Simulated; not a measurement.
# C3H9AlO2: one molecule under many settings, part 2 of 2

Gaussian basis; the settings change from run to run. Earlier steps stand in the parts before.

### 7 rPW86-PBE/def2-TZVPP

Options: atoms shaken by 0.08 Å, finite nuclei, rVV10 dispersion, relativity set to none.

Contents of in.yaml:

```yaml
crystal:
  periodic: [false, false, false]
  atoms:
    - {symbol: C, position_ang: [-0.069590, -1.592260, 1.365221]}
    - {symbol: C, position_ang: [0.885372, -1.340444, 0.084424]}
    - {symbol: Al, position_ang: [0.883453, 0.283358, -1.011544]}
    - {symbol: O, position_ang: [1.803212, 0.375141, -2.347658]}
    - {symbol: O, position_ang: [-0.316145, 1.575115, -0.609933]}
    - {symbol: C, position_ang: [-1.616385, 1.698206, -0.055644]}
    - {symbol: H, position_ang: [0.022208, -2.388201, 1.978451]}
    - {symbol: H, position_ang: [-1.029092, -1.513245, 0.861825]}
    - {symbol: H, position_ang: [0.113772, -0.685754, 2.153833]}
    - {symbol: H, position_ang: [1.842668, -1.307791, 0.477233]}
    - {symbol: H, position_ang: [0.919810, -2.229245, -0.560391]}
    - {symbol: H, position_ang: [1.864003, 1.190657, -2.830010]}
    - {symbol: H, position_ang: [-1.257714, 2.903285, 0.431736]}
    - {symbol: H, position_ang: [-2.426796, 1.912840, -0.725937]}
    - {symbol: H, position_ang: [-1.381894, 1.128695, 0.824198]}
basis:
  gaussian: {orbitals: def2-TZVPP, nuclear_model: gaussian}
hamiltonian: {xc: {name: rPW86-PBE}, dispersion: rvv10, pseudopotentials: {relativity: none}}
output: {forces: true}
```

Command:

```
dft run in.yaml --threads 2 --pin off --events-out ev --progress --plain --max-ram 32768MiB --backend cuda --devices 0, --max-vram 18GiB
```

Standard output:

```text
Functional definition: rPW86-PBE+rVV10
  name "rPW86-PBE+rVV10"
  cite "Murray, Lee & Langreth, J. Chem. Theory Comput. 5, 2754 (2009) doi:10.1021/ct900365q"
  cite "Perdew, Burke & Ernzerhof, Phys. Rev. Lett. 77, 3865 (1996) doi:10.1103/PhysRevLett.77.3865"
  cite "Vydrov & Van Voorhis, J. Chem. Phys. 133, 244103 (2010) doi:10.1063/1.3521275"
  cite "Sabatini, Gorni & de Gironcoli, Phys. Rev. B 87, 041108(R) (2013) doi:10.1103/PhysRevB.87.041108"
  parent "pbe"
  exchange = rpw86_x
  correlation = pbe_c + rvv10(6.3, 0.0093)
1642 factors; their error is unknown
mean field evaluation 1: about -13939.4972 eV, gradient 1.2e2 eV
mean field evaluation 2: about -13827.0822 eV, gradient 2.4e2 eV
mean field evaluation 4: about -13967.6933 eV, gradient 2.9e1 eV
mean field evaluation 8: about -13969.2216 eV, gradient 3.3e-1 eV
mean field evaluation 16: about -13969.1973 eV, gradient 6.4e-4 eV
mean field -13969.19724895 eV, -513.3585302368 hartree, gradient 8.3e-5 eV, S^2 0.000000; 0 other end points of the search recorded, 0 dependent functions left out
the calculation of the forces begins
reference -13969.19738773 eV, -513.3585353368 hartree; 28, 28 occupied and 295, 295 virtual orbitals, 1642 factors
Total energy: -13969.19738773 eV, -513.3585353368 hartree
Atom 0 at    -0.069590    -1.592260     1.365221 Å, force     0.500694     5.865229    -2.029877 eV/Å
Atom 1 at     0.885372    -1.340444     0.084424 Å, force    -1.344038    -0.851789     0.809425 eV/Å
Atom 2 at     0.883453     0.283358    -1.011544 Å, force    -3.877291     0.626190     2.824684 eV/Å
Atom 3 at     1.803212     0.375141    -2.347658 Å, force     1.545199    -0.192357    -1.527111 eV/Å
Atom 4 at    -0.316145     1.575115    -0.609933 Å, force     2.334156    -1.953627    -3.105945 eV/Å
Atom 5 at    -1.616385     1.698206    -0.055644 Å, force     4.701619     5.135113     2.623900 eV/Å
Atom 6 at     0.022208    -2.388201     1.978451 Å, force     0.636832    -3.274390     1.297024 eV/Å
Atom 7 at    -1.029092    -1.513245     0.861825 Å, force    -0.761174    -0.074555     0.943085 eV/Å
Atom 8 at     0.113772    -0.685754     2.153833 Å, force    -0.762043    -1.569231    -1.888409 eV/Å
Atom 9 at     1.842668    -1.307791     0.477233 Å, force     2.583872    -0.049101     0.815960 eV/Å
Atom 10 at     0.919810    -2.229245    -0.560391 Å, force    -0.230452    -0.022126    -0.091139 eV/Å
Atom 11 at     1.864003     1.190657    -2.830010 Å, force     0.164455     0.617938    -0.634503 eV/Å
Atom 12 at    -1.257714     2.903285     0.431736 Å, force    -2.369195    -2.503896    -0.670219 eV/Å
Atom 13 at    -2.426796     1.912840    -0.725937 Å, force    -0.687367    -0.850033    -0.113751 eV/Å
Atom 14 at    -1.381894     1.128695     0.824198 Å, force    -2.435265    -0.903367     0.746876 eV/Å
Dipole moment:     0.052824    -0.023445    -0.008558 e Å
```

Run time: 10 s. Hardware: 1 × H100 (card shared with other runs) with 2 threads of AMD EPYC 7R13, shared host; peak host memory 0.9 GiB.

Largest force 7.440 eV/Å, dipole 0.28 D.

### 8 LC-wPBE/x2c-TZVPPall

This run has charge +1, multiplicity 2, atoms shaken by 0.15 Å.

Contents of in.yaml:

```yaml
crystal:
  periodic: [false, false, false]
  atoms:
    - {symbol: C, position_ang: [-0.062510, -1.701449, 1.271252]}
    - {symbol: C, position_ang: [0.756164, -1.620160, 0.372160]}
    - {symbol: Al, position_ang: [0.634000, 0.130377, -0.890714]}
    - {symbol: O, position_ang: [1.968729, 0.376050, -2.109849]}
    - {symbol: O, position_ang: [-0.255945, 1.830428, -0.642062]}
    - {symbol: C, position_ang: [-1.536334, 1.769466, 0.129468]}
    - {symbol: H, position_ang: [0.087390, -2.411559, 1.999036]}
    - {symbol: H, position_ang: [-0.982019, -1.555793, 0.863519]}
    - {symbol: H, position_ang: [0.073314, -0.605595, 1.955450]}
    - {symbol: H, position_ang: [1.952095, -1.297482, 0.178655]}
    - {symbol: H, position_ang: [0.975699, -2.469690, -0.596087]}
    - {symbol: H, position_ang: [1.946848, 1.297603, -2.810051]}
    - {symbol: H, position_ang: [-1.147648, 2.876043, 0.395506]}
    - {symbol: H, position_ang: [-2.324974, 1.731462, -0.683694]}
    - {symbol: H, position_ang: [-1.610466, 1.091728, 0.815996]}
basis:
  gaussian: {orbitals: x2c-TZVPPall}
total_charge: 1
magnetization: {spin_polarized: true, initial_magnetization: 1}
hamiltonian: {xc: {name: LC-wPBE}}
```

Launched as before.

Standard output:

```text
Functional definition: LC-wPBE
  name "LC-wPBE"
  cite "Vydrov & Scuseria, J. Chem. Phys. 125, 234109 (2006) doi:10.1063/1.2409292"
  cite "Heyd & Scuseria, J. Chem. Phys. 120, 7274 (2004) doi:10.1063/1.1668634"
  cite "Ernzerhof & Perdew, J. Chem. Phys. 109, 3313 (1998) doi:10.1063/1.476928"
  cite "Perdew, Burke & Ernzerhof, Phys. Rev. Lett. 77, 3865 (1996) doi:10.1103/PhysRevLett.77.3865"
  parent pbe
  parameter omega = 0.4/bohr
  exchange = pbe_x_sr(omega) + exact_x_lr(omega)
  correlation = pbe_c
1640 factors; their error is unknown
551 factors; integrals over basis functions are off by at most 3.4e-5 eV
mean field evaluation 1: about -13929.3442 eV, gradient 7.2e1 eV
mean field evaluation 2: about -13915.4114 eV, gradient 9.5e1 eV
mean field evaluation 4: about -13947.6810 eV, gradient 6.2e0 eV
mean field evaluation 8: about -13947.8466 eV, gradient 3.3e-1 eV
mean field evaluation 16: about -13947.8189 eV, gradient 1.1e-2 eV
mean field evaluation 32: about -13947.8190 eV, gradient 7.6e-5 eV
mean field -13947.81895355 eV, -512.5728923718 hartree, gradient 4.9e-5 eV, S^2 0.773108; 4 other end points of the search recorded, 0 dependent functions left out
reference -13947.81895356 eV, -512.5728923721 hartree; 28, 27 occupied and 295, 296 virtual orbitals, 1640 factors
Total energy: -13947.81895356 eV, -512.5728923721 hartree
Relativity: scalar
```

Run time: 19 s. Hardware: 1 × H100 (card shared with other runs) with 2 threads of AMD EPYC 7R13, shared host; peak host memory 0.95 GiB.

⟨S²⟩ 0.773.

### 9 B97/ANO-RCC-VTZP

This run has the search for lower states set to light.

Contents of in.yaml:

```yaml
crystal:
  periodic: [false, false, false]
  atoms:
    - {symbol: C, position_ang: [-0.071123, -1.459018, 1.308924]}
    - {symbol: C, position_ang: [0.921338, -1.337047, 0.153382]}
    - {symbol: Al, position_ang: [0.760057, 0.228571, -0.996134]}
    - {symbol: O, position_ang: [1.856683, 0.384664, -2.280411]}
    - {symbol: O, position_ang: [-0.386777, 1.451178, -0.819972]}
    - {symbol: C, position_ang: [-1.455319, 1.814614, -0.004565]}
    - {symbol: H, position_ang: [0.094640, -2.367678, 1.895488]}
    - {symbol: H, position_ang: [-1.105197, -1.490592, 0.955242]}
    - {symbol: H, position_ang: [0.002788, -0.614467, 1.999343]}
    - {symbol: H, position_ang: [1.950371, -1.352201, 0.533634]}
    - {symbol: H, position_ang: [0.858949, -2.219619, -0.495467]}
    - {symbol: H, position_ang: [1.831712, 1.128278, -2.880483]}
    - {symbol: H, position_ang: [-1.270916, 2.795158, 0.448414]}
    - {symbol: H, position_ang: [-2.375718, 1.889332, -0.594530]}
    - {symbol: H, position_ang: [-1.633188, 1.097928, 0.806436]}
basis:
  gaussian: {orbitals: ANO-RCC-VTZP}
hamiltonian: {xc: {name: B97}}
scf: {lower_state_search: light}
```

Launched as before.

Standard output:

```text
Functional definition: B97
  name "B97"
  cite "Becke, J. Chem. Phys. 107, 8554 (1997) doi:10.1063/1.475007"
  parameter cx = 0.1943
  parameter cx0 = 0.8094
  parameter cx1 = 0.5073
  parameter cx2 = 0.7481
  parameter css0 = 0.1737
  parameter css1 = 2.3487
  parameter css2 = -2.4868
  parameter cos0 = 0.9454
  parameter cos1 = 0.7471
  parameter cos2 = -4.5961
  exchange = spin_sum(e_x_unif_s*poly(b97_u_x, cx0, cx1, cx2)) + cx*exact_x
  correlation = spin_sum(e_c_pw_same_spin*poly(b97_u_same, css0, css1, css2))
      + integral(e_c_pw_opposite_spin*poly(b97_u_opposite, cos0, cos1, cos2))
1976 factors; their error is unknown
mean field evaluation 1: about -13949.1217 eV, gradient 9.9e1 eV
mean field evaluation 2: about -13919.7320 eV, gradient 1.5e2 eV
mean field evaluation 4: about -13968.0216 eV, gradient 9.1e0 eV
mean field evaluation 8: about -13968.2037 eV, gradient 2.3e-1 eV
mean field evaluation 16: about -13968.1813 eV, gradient 4.0e-4 eV
mean field -13968.18133624 eV, -513.3211961333 hartree, gradient 3.1e-5 eV, S^2 0.000000; 0 other end points of the search recorded, 0 dependent functions left out
reference -13968.18139136 eV, -513.3211981592 hartree; 28, 28 occupied and 282, 282 virtual orbitals, 1976 factors
Total energy: -13968.18139136 eV, -513.3211981592 hartree
Relativity: scalar
```

It took 8.5 s on 1 × H100 (card shared with other runs) with 2 threads of AMD EPYC 7R13, shared host; peak host memory 1.1 GiB.

### 10 r2SCAN0/cc-pVTZ-DK

Options: a point charge of 0.50 e beside it, the search for lower states set to full.

Edit in.yaml of step 9 so:

```diff
@@ -19,4 +19,5 @@
 basis:
-  gaussian: {orbitals: ANO-RCC-VTZP}
-hamiltonian: {xc: {name: B97}}
-scf: {lower_state_search: light}
+  gaussian: {orbitals: cc-pVTZ-DK, point_charges: [{charge: 0.50, position_ang: [5.072, 0.675, 0.303]}]}
+hamiltonian: {xc: {name: r2SCAN0}}
+scf: {lower_state_search: full}
+output: {forces: true}
```

Launched as before.

Standard output:

```text
Functional definition: r2SCAN0
  name "r2SCAN0"
  cite "Bursch, Neugebauer, Ehlert & Grimme, J. Chem. Phys. 156, 134105 (2022) doi:10.1063/5.0086040"
  cite "Furness, Kaplan, Ning, Perdew & Sun, J. Phys. Chem. Lett. 11, 8208 (2020) doi:10.1021/acs.jpclett.0c02405"
  cite "Furness, Kaplan, Ning, Perdew & Sun, J. Phys. Chem. Lett. 11, 9248 (2020) doi:10.1021/acs.jpclett.0c03077"
  parent r2scan
  parameter a = 0.25
  parameter k0 = 0.174
  parameter k1 = 0.065
  parameter a1 = 4.9479
  exchange = (1 - a)*r2scan_x(k0 = k0, k1 = k1, a1 = a1) + a*exact_x
  correlation = r2scan_c
1683 factors; their error is unknown
mean field evaluation 1: about -13950.4992 eV, gradient 8.8e1 eV
mean field evaluation 2: about -13939.8772 eV, gradient 1.1e2 eV
mean field evaluation 4: about -13965.0207 eV, gradient 4.8e0 eV
mean field evaluation 8: about -13965.0791 eV, gradient 1.8e-1 eV
mean field evaluation 16: about -13965.1166 eV, gradient 3.8e-4 eV
mean field -13965.11664985 eV, -513.2085709860 hartree, gradient 1.4e-5 eV, S^2 0.000000; 0 other end points of the search recorded, 0 dependent functions left out
the calculation of the forces begins
reference -13965.11666264 eV, -513.2085714558 hartree; 28, 28 occupied and 282, 282 virtual orbitals, 1683 factors
Total energy: -13965.11666264 eV, -513.2085714558 hartree
Relativity: scalar
Atom 0 at    -0.071123    -1.459018     1.308924 Å, force    -0.085641    -0.010577     0.147126 eV/Å
Atom 1 at     0.921338    -1.337047     0.153382 Å, force     0.143343    -0.020020    -0.084616 eV/Å
Atom 2 at     0.760057     0.228571    -0.996134 Å, force    -0.440465    -0.009724    -0.035580 eV/Å
Atom 3 at     1.856683     0.384664    -2.280411 Å, force     0.212776     0.280213    -0.032869 eV/Å
Atom 4 at    -0.386777     1.451178    -0.819972 Å, force     0.168855    -0.092079     0.008949 eV/Å
Atom 5 at    -1.455319     1.814614    -0.004565 Å, force    -0.237664     0.103242     0.145504 eV/Å
Atom 6 at     0.094640    -2.367678     1.895488 Å, force    -0.029394     0.162005    -0.118610 eV/Å
Atom 7 at    -1.105197    -1.490592     0.955242 Å, force     0.204856     0.012070     0.046333 eV/Å
Atom 8 at     0.002788    -0.614467     1.999343 Å, force    -0.023029    -0.135235    -0.120930 eV/Å
Atom 9 at     1.950371    -1.352201     0.533634 Å, force    -0.117912    -0.088000     0.003389 eV/Å
Atom 10 at     0.858949    -2.219619    -0.495467 Å, force     0.036193     0.147125     0.106257 eV/Å
Atom 11 at     1.831712     1.128278    -2.880483 Å, force    -0.039182    -0.242408     0.141100 eV/Å
Atom 12 at    -1.270916     2.795158     0.448414 Å, force    -0.025913    -0.184398    -0.098257 eV/Å
Atom 13 at    -2.375718     1.889332    -0.594530 Å, force     0.200879    -0.019323     0.103443 eV/Å
Atom 14 at    -1.633188     1.097928     0.806436 Å, force     0.046663     0.115662    -0.155798 eV/Å
Dipole moment:    -0.356484     0.049191     0.134240 e Å
```

Wall time 7.5 s (1 × H100 (card shared with other runs) with 2 threads of AMD EPYC 7R13, shared host); peak host memory 0.91 GiB.

Largest force 0.442 eV/Å, dipole 1.84 D.

### 11 The runs in one table

| level | charge | multiplicity | geometry | functions | energy (eV) | time |
| --- | --- | --- | --- | --- | --- | --- |
| B2PLYP/cc-pVDZ | 0 | 1 | relaxed | 133 | -13940.940 | 7.5 s |
| SVWN5/cc-pVDZ | -1 | 2 | shaken | 133 | -13860.289 | 2.8 s |
| wPBEh/def2-TZVP | 0 | 1 | relaxed | 246 | -13944.547 | 8 s |
| B97/cc-pVTZ | 0 | 1 | scaled | 310 | -13947.599 | 23 s |
| wB97M-V/STO-3G | 0 | 1 | relaxed | 43 | -13775.458 | 2.2 s |
| rPW86-PBE/def2-TZVPP | 0 | 1 | shaken | 323 | -13969.197 | 10 s |
| LC-wPBE/x2c-TZVPPall | 1 | 2 | shaken | 323 | -13947.819 | 19 s |
| B97/ANO-RCC-VTZP | 0 | 1 | relaxed | 310 | -13968.181 | 8.5 s |
| r2SCAN0/cc-pVTZ-DK | 0 | 1 | relaxed, point charge | 310 | -13965.117 | 7.5 s |

### 12 Summary of results

The summary covers parts 1 to 2.

| quantity | value |
| --- | --- |
| runs | 9 |
| quickest | wB97M-V/STO-3G, 2.2 s |
| slowest | B97/cc-pVTZ, 23 s |
| spread of total energies, same state and geometry | 192.7 eV |
| dipole, same state and geometry | 1.23 to 1.25 D |

Run time spans a factor of 10, from wB97M-V/STO-3G to B97/cc-pVTZ. The jobs differ in tasks and options as well as level. The totals spread over 193 eV; they can't be compared across methods or bases. Some of these runs are scalar-relativistic and others not, which shifts the totals of all-electron atoms past neon by eV; core potentials, where a basis has them, take the core out of the total altogether. At the PBE0-D4/def2-TZVP geometry and in the same state, runs without warnings or point charges leave forces up to 0.84 eV/Å (B2PLYP/cc-pVDZ), against 7.4 eV/Å where the atoms were moved.
